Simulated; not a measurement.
The system is CuPb2S2Cl2.

```
Pb Cu Cl S
1.0
    -2.25003    2.25003    8.10097
     2.25003   -2.25003    8.10097
     2.25003    2.25003   -8.10097
Pb Cu Cl S
2 1 2 2
Direct
  0.66336 0.66336 0.00000
  0.33665 0.33665 0.00000
  0.00000 0.00000 0.00000
  0.00000 0.50000 0.50000
  0.50000 0.00000 0.50000
  0.83138 0.83138 0.00000
  0.16862 0.16862 0.00000
```

The cell comes from a database or a generator and needn't be the stable form of this composition.

* Program: an electronic-structure code
* Task: single point
* Functional: PBE
* Potentials or basis: built-in PAW
* Cutoff: 420 eV (not typed: the program's choice for these potentials)
* k mesh: 8 × 8 × 8
* Occupations: fermi-dirac, width 0.05 eV
* Spin: no spin polarisation

On this cell: pressure 0.7 GPa; largest force 0.064 eV/Å; band gap on the k mesh none (metal or under the smearing width).

The same run follows on a disturbed copy (atoms moved at random, drawn with an rms of 0.05 Å):

```
Pb Cu Cl S
1.0
    -2.25003    2.25003    8.10097
     2.25003   -2.25003    8.10097
     2.25003    2.25003   -8.10097
Pb Cu Cl S
2 1 2 2
Direct
  0.66426 0.67412 0.00921
  0.33232 0.32934 0.98677
  0.01011 0.00453 0.00872
  0.98741 0.49774 0.49165
  0.49672 0.00008 0.49764
  0.83278 0.83034 0.00321
  0.16552 0.16969 0.99819
```

What changes?

The energy (extrapolated to zero smearing) moves by +1.3 meV/atom; pressure 0.8 GPa; largest force 0.466 eV/Å; band gap on the k mesh none (metal or under the smearing width).

Forces in eV/Å, atoms in the order of the input:
```
Pb   0.019  0.012 -0.126
Pb  -0.019 -0.030  0.029
Cu  -0.026 -0.459  0.073
Cl   0.020  0.059 -0.010
Cl   0.005  0.400 -0.027
S    0.043  0.009  0.033
S   -0.042  0.009  0.028
```

Stress tensor (GPa, compression positive):
```
 0.64  0.01  0.03
 0.01  0.80 -0.02
 0.03 -0.02  1.09
```

Caveats: an odd number of electrons without spin polarisation forces a metal; a magnetic or distorted state may lie lower; the run has no spin polarisation; semilocal functionals often make such compounds metallic where correlation or magnetic order opens a gap, which also shifts bond lengths.

Cost: of two timed runs behind this (PBE single point; inputs of 7 atoms), the shorter took 9 s of wall time and the longer 66 s, on 4 threads of Arm Neoverse V2. Launch command: `dft run input.yaml --threads 4 --pin off --max-ram 10240MiB --backend cpu --events-out ev --progress --plain --runs-dir out`. The hosts were shared, and the program was a development build.
